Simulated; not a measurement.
# AlRu: a test of stability by relaxation

The task, for AlRu: disturb the structure and relax it again and break the symmetry and see whether a relaxation comes back.

Method: DFT PBE, scalar-relativistic, plane waves, PAW.

2 further runs of the same task are left out: 2 set aside as unsound or not needed.

## Step 1: The starting structure

Symmetry: Pm-3m, No. 221, cubic system. The conventional cell has a = 3.004 Å, b = 3.004 Å, c = 3.004 Å, α = 90.00°, β = 90.00°, γ = 90.00°. Al (site symmetry m-3m) has 8 Ru at 2.60 Å as nearest neighbours. Ru (site symmetry m-3m) is surrounded by 8 Al at 2.60 Å.

As a file:

```cif
data_structure
_symmetry_space_group_name_H-M 'P 1'
_symmetry_Int_Tables_number 1
_cell_length_a 5.2032
_cell_length_b 5.2032
_cell_length_c 5.2032
_cell_angle_alpha 109.471
_cell_angle_beta 109.471
_cell_angle_gamma 109.471
_cell_volume 108.44
loop_
_atom_site_label
_atom_site_type_symbol
_atom_site_fract_x
_atom_site_fract_y
_atom_site_fract_z
_atom_site_occupancy
Al1 Al 0.00000 0.50000 0.50000 1
Al2 Al 0.50000 0.00000 0.50000 1
Al3 Al 0.50000 0.50000 0.00000 1
Al4 Al 0.00000 0.00000 0.00000 1
Ru1 Ru 0.50000 0.50000 0.50000 1
Ru2 Ru 0.00000 0.00000 0.50000 1
Ru3 Ru 0.00000 0.50000 0.00000 1
Ru4 Ru 0.50000 0.00000 0.00000 1
```

It is built from the cell relaxed beforehand with the same method (13.56 Å³/atom).

## Step 2: The undisturbed cell

Input file input.yaml:

```yaml
crystal:
  lattice:
    - [-3.0040847246, 3.0040847246, 3.0040847246]
    - [3.0040847246, -3.0040847246, 3.0040847246]
    - [3.0040847246, 3.0040847246, -3.0040847246]
  atoms:
    - { symbol: Al, position: [0.0, 0.5, 0.5] }
    - { symbol: Al, position: [0.5, 0.0, 0.5] }
    - { symbol: Al, position: [0.5, 0.5, 0.0] }
    - { symbol: Al, position: [0.0, 0.0, 0.0] }
    - { symbol: Ru, position: [0.5, 0.5, 0.5] }
    - { symbol: Ru, position: [0.0, 0.0, 0.5] }
    - { symbol: Ru, position: [0.0, 0.5, 0.0] }
    - { symbol: Ru, position: [0.5, 0.0, 0.0] }
basis:
  ecutwfc: 420
kpoints:
  mp_grid: { grid: [8, 8, 8] }
hamiltonian:
  xc: pbe
scf:
  occupations: { method: gaussian, width: 0.15 }
output:
  forces: true
  stress: true
  eigenvalues: true
```

Command:

```bash
> dft run input.yaml --threads 2 --pin off --max-ram 5120MiB --backend cpu --events-out ev --progress --plain --runs-dir out
```

Log:

```text
Warning: RAYON_NUM_THREADS=2 ignored (pool sized by the plan → 2); use --threads N
Engine: dft, x86_64-unknown-linux-gnu
Pseudopotentials: kind: paw
Pseudopotential: Al, paw, valence charge 3, recommended cutoff 420 eV (normal), Al.paw
Pseudopotential: Ru, paw, valence charge 16, recommended cutoff 420 eV (normal), Ru.paw
Functional definition: PBE
  parameter kappa = 0.804
  parameter beta = 0.06672455060314922
  exchange = pbe_x(kappa = kappa, mu = beta*pi^2/3)
  correlation = pbe_c(beta = beta)
Crystal: 8 atoms, lattice volume = 108.442 Å³
Basis set: ecut = 420 eV, 2123 PW (Γ), exchange–correlation on 72×72×72 points (8 copies of the dense FFT grid, shifted against one another)
Bands: 46, of which v1, the nominal top of the filled ones, is band 38 counted from 1 (37 counted from 0)
Symmetry: 192 space group operations
Space group: Pm-3m (ITA 221), of the structure as read, at distance tolerance 4.8e-5 Å
k-points: 29 of 512
Non-local potential: Al, projectors of the file, l = 0: 2, l = 1: 2, l = 2: 1
Non-local potential: Ru, projectors of the file, l = 0: 3, l = 1: 2, l = 2: 2, l = 3: 1
PAW form: soft (Blöchl's): semilocal exchange-correlation on the pseudo side does not see the compensation charge
PAW one-centre angular grid: Al, 110 points (default); XC on 64 Gauss nodes
PAW one-centre angular grid: Ru, 590 points (default); XC on 64 Gauss nodes
Initial density: superposition of atomic densities (neutral atoms: chi_scale 0, normalization atom), corrected by the library's trained network
Initial wavefunctions: pseudopotential atomic-orbital guess
Functional: x = pbe(κ = 0.804, μ = 0.2195149727645171), c = pbe(β = 0.06672455060314922)
SCF iter   1: F=—  HF=-25669.903935 eV  |F-HF|=—  |Δ(HF+E_count)|=         —  Δρ=3.17e-3  dr2=1.31e-2  ethr=1.77e-3  ⟨swp⟩=6.9  Hψ=5057  notcnv=0
preconditioner: auto → Kerker (q_TF=auto, 2.571 Å⁻¹)  [metal: Δε(μ)=0.038 eV  Ē_g=5.813 eV  σ=0.150 eV  W_gap=0.14  n_scr=42 (ndim 8)  ℏωp=23.7 eV  f_vac=0.000  D(μ)=7.03/eV (n_scr^D=78)]
SCF iter   2: F=—  HF=-25669.902829 eV  |F-HF|=—  |Δ(HF+E_count)|=   1.11e-3  Δρ=1.47e-3  dr2=2.78e-3  ethr=1.73e-5  ⟨swp⟩=2.3  Hψ=2151  notcnv=0
SCF iter   3: F=—  HF=-25669.902397 eV  |F-HF|=—  |Δ(HF+E_count)|=   4.32e-4  Δρ=2.56e-4  dr2=4.46e-5  ethr=3.66e-6  ⟨swp⟩=2.0  Hψ=1896  notcnv=0
SCF iter   4: F=—  HF=-25669.902574 eV  |F-HF|=—  |Δ(HF+E_count)|=   1.77e-4  Δρ=4.84e-5  dr2=4.03e-6  ethr=5.87e-8  ⟨swp⟩=2.5  Hψ=2267  notcnv=0
SCF iter   5: F=—  HF=-25669.902573 eV  |F-HF|=—  |Δ(HF+E_count)|=   6.95e-7  Δρ=1.36e-5  dr2=1.98e-7  ethr=5.30e-9  ⟨swp⟩=2.1  Hψ=1801  notcnv=0
SCF iter   6: F=-25669.902573 eV  HF=-25669.902573 eV  |F-HF|=9.58e-9  |Δ(HF+E_count)|=   4.41e-8  Δρ=4.43e-6  dr2=1.87e-8  ethr=1.32e-10  ⟨swp⟩=8.3  Hψ=4832  notcnv=0
SCF 1 converged in 6 iterations: F = -25669.902573 eV  dr2 = 1.87e-8
SCF converged after 6 iterations
Free energy (F): -25669.902573 eV
Harris-Foulkes:  -25669.902573 eV  (|F-HF|=9.58e-9)
Internal energy: -25669.823450 eV  (E = F + TS)
E sigma→0 (E₀):  -25669.863012 eV
Entropy (-TS):   -0.079123 eV (-9.890 meV/atom)
Fermi energy:    15.889230 eV
--- Per-component energies (eV) ---
  E_band       = -495.722369
  E_kinetic    = 2170.615924
  E_local      = -7240.179608  (includes V_loc(G=0)·N_el)
  E_nonlocal   = 1418.264611
  E_hartree    = 2572.272860
  E_xc         = -927.957276
  E_vxc        = -1081.646103  (∫ρ·V_xc dr)
  E_paw        = -15716.705462  (= ΣΔE_a)
  E_vpaw       = -907.311393  (= ΣTr[D̂ρ^β])
  E_aug_tail   = -0.000678  (compensation charges beyond the density's cutoff)
  E_ewald      = -7946.133820
  E_smearing   = -0.079123  (= −TS)
  E_closure    = -0.000000  (closes the sum)
  Σ components = -25669.902573   (vs F -25669.902573, Δ=0.00e0)
--- Forces (eV/Å), atoms counted from 1 ---
  atom   1  Al    -0.00000000    -0.00000000    -0.00000000
  atom   2  Al    -0.00000000    -0.00000000    -0.00000000
  atom   3  Al     0.00000000     0.00000000    -0.00000000
  atom   4  Al    -0.00000000    -0.00000000     0.00000000
  atom   5  Ru     0.00000000    -0.00000000     0.00000000
  atom   6  Ru     0.00000000    -0.00000000    -0.00000000
  atom   7  Ru     0.00000000    -0.00000000    -0.00000000
  atom   8  Ru     0.00000000    -0.00000000    -0.00000000
  max |Σ_I F_I| component: 7.59e-29 eV/Å
--- Stress (GPa, compression-positive) ---
        0.025244       0.000000      -0.000000
        0.000000       0.025244       0.000000
        0.000000      -0.000000       0.025244
  P = ⅓ Tr σ = 0.0252 GPa (0.252 kbar)
--- Band table (eV; the first three rows and the last of 29) ---
  k-point 0: bands = ["-55.9154", "-55.8863", "-55.8863", "-55.8863", "-26.0423", "-26.0423", "-26.0423", "-26.0423", "-26.0423", "-26.0423", "-25.8679", "-25.8679", "-25.8679", "-25.8338", "-25.8338", "-25.8338", "6.2864", "9.9075", "9.9075", "9.9075", "12.3745", "12.3745", "12.8642", "12.8642", "12.8642", "14.5220", "14.5220", "14.5220", "14.5220", "14.5220", "14.5220", "14.7314", "14.7314", "14.7314", "14.7314", "14.7314", "14.7314", "16.0495", "16.0495", "16.0495", "17.3794", "17.3794", "17.3794", "21.1023", "21.1023", "21.1023"]
  k-point 1: bands = ["-55.9143", "-55.8874", "-55.8863", "-55.8863", "-26.0424", "-26.0424", "-26.0364", "-26.0357", "-26.0343", "-26.0343", "-25.8752", "-25.8746", "-25.8666", "-25.8416", "-25.8416", "-25.8351", "6.4343", "9.9410", "9.9712", "9.9712", "12.4255", "12.4281", "12.5896", "12.7989", "12.7989", "13.9017", "13.9017", "13.9915", "13.9915", "14.3774", "14.4811", "14.7475", "14.7771", "15.2835", "15.2835", "15.3498", "15.3498", "15.8586", "15.9377", "15.9943", "17.4862", "17.4862", "17.5513", "21.2466", "21.2466", "21.2743"]
  k-point 2: bands = ["-55.9111", "-55.8905", "-55.8863", "-55.8863", "-26.0427", "-26.0427", "-26.0192", "-26.0170", "-26.0115", "-26.0115", "-25.8959", "-25.8936", "-25.8641", "-25.8641", "-25.8629", "-25.8388", "6.8674", "9.8641", "10.1433", "10.1433", "12.1380", "12.4995", "12.4995", "12.5529", "12.5876", "13.2520", "13.2520", "13.8698", "13.8698", "14.0268", "14.3694", "14.8033", "14.9090", "15.3319", "15.4513", "15.4513", "15.6697", "15.8394", "15.9790", "15.9790", "17.8289", "17.8289", "17.9957", "20.9256", "21.3304", "21.3914"]
  k-point 28: bands = ["-55.9006", "-55.9006", "-55.9006", "-55.8720", "-26.0673", "-26.0673", "-26.0673", "-26.0209", "-26.0209", "-26.0209", "-25.8510", "-25.8510", "-25.8510", "-25.8510", "-25.8510", "-25.8510", "10.1075", "10.1075", "10.1075", "10.4137", "10.4137", "10.4137", "11.3156", "11.3156", "11.3156", "13.1612", "13.1612", "13.1612", "14.2995", "14.2995", "14.2995", "14.2995", "14.2995", "14.2995", "16.2973", "16.2973", "16.2973", "17.4701", "17.4701", "18.1227", "18.1227", "18.1227", "18.3813", "19.9742", "19.9742", "19.9742"]
```

Run time: 3.6 s. Hardware: 2 threads of Oxide Virtual Turin-like (Zen 5), shared host; peak memory 0.48 GiB.

The cell is repeated 4 times, 8 atoms in all. Reference values: F = -25669.9026 eV; pressure 0.03 GPa; largest force 0.000 eV/Å; gap on the mesh none (metal).

## Step 3: The disturbance

Cell sheared at random, sigma 0.06, atoms nudged by 0.01 Å. Displacements in the unstrained cell, with the mean shift removed:

| atom | ux (Å) | uy (Å) | uz (Å) |
| --- | --- | --- | --- |
| Al1 | 0.017 | -0.006 | -0.009 |
| Al2 | -0.012 | 0.000 | -0.002 |
| Al3 | 0.006 | -0.010 | 0.004 |
| Al4 | -0.010 | -0.003 | -0.010 |
| Ru5 | 0.001 | -0.007 | 0.005 |
| Ru6 | -0.023 | 0.012 | 0.004 |
| Ru7 | 0.014 | 0.007 | 0.014 |
| Ru8 | 0.007 | 0.006 | -0.006 |

Strain (xx, yy, zz, yz, xz, xy; engineering shear): (-0.0220, 0.0089, 0.0131, -0.0325, -0.0759, 0.0540).

## Step 4: Single point of the disturbed structure

Input file input.yaml:

```yaml
crystal:
  lattice:
    - [-2.9708517692, 2.9009755021, 3.1084690087]
    - [2.7428537104, -2.9986881208, 2.9781835686]
    - [3.1330951031, 3.1609314547, -3.2061816273]
  atoms:
    - { symbol: Al, position: [-0.0024060893, 0.5012851895, 0.5018428138] }
    - { symbol: Al, position: [0.4996350865, -0.0024568886, 0.4980082336] }
    - { symbol: Al, position: [0.4990128388, 0.5017765346, -0.00063216] }
    - { symbol: Al, position: [-0.0021549881, -0.0033206286, -0.0021960971] }
    - { symbol: Ru, position: [0.4996905752, 0.5010237048, 0.4989699622] }
    - { symbol: Ru, position: [0.0027053086, -0.0031580374, 0.4982805884] }
    - { symbol: Ru, position: [0.0035250683, 0.504795991, 0.0035445451] }
    - { symbol: Ru, position: [0.4999922, 5.41347e-05, 0.002182114] }
basis:
  ecutwfc: 420
kpoints:
  mp_grid: { grid: [8, 8, 8] }
hamiltonian:
  xc: pbe
scf:
  occupations: { method: gaussian, width: 0.15 }
output:
  forces: true
  stress: true
  eigenvalues: true
```

Command:

```bash
> dft run input.yaml --threads 2 --pin off --max-ram 5120MiB --backend cpu --events-out ev --progress --plain --runs-dir out
```

Log, shortened:

```text
Warning: RAYON_NUM_THREADS=2 ignored (pool sized by the plan → 2); use --threads N
[...]
[... 4 set-up lines as earlier in the session ...]
[...]
Crystal: 8 atoms, lattice volume = 108.140 Å³
[...]
  atom   5  Ru    -0.04817663     0.03248086    -0.19005679
  atom   6  Ru     0.32380209    -0.17085931     0.06755442
  atom   7  Ru    -0.27301652    -0.05274883    -0.31598541
  atom   8  Ru    -0.01380610    -0.12131570     0.15490794
[...]
--- Stress (GPa, compression-positive) ---
        5.859275      -5.798972       8.778317
       -5.798972       0.548573       2.293796
        8.778318       2.293797      -0.112988
  P = ⅓ Tr σ = 2.0983 GPa (20.983 kbar)
--- Band table (eV; the first three rows and the last of 260) ---
[...]
```

Run time: 49 s. Hardware: 2 threads of Oxide Virtual Turin-like (Zen 5), shared host; peak memory 1.1 GiB.

(Part 1 of 3 ends here.)
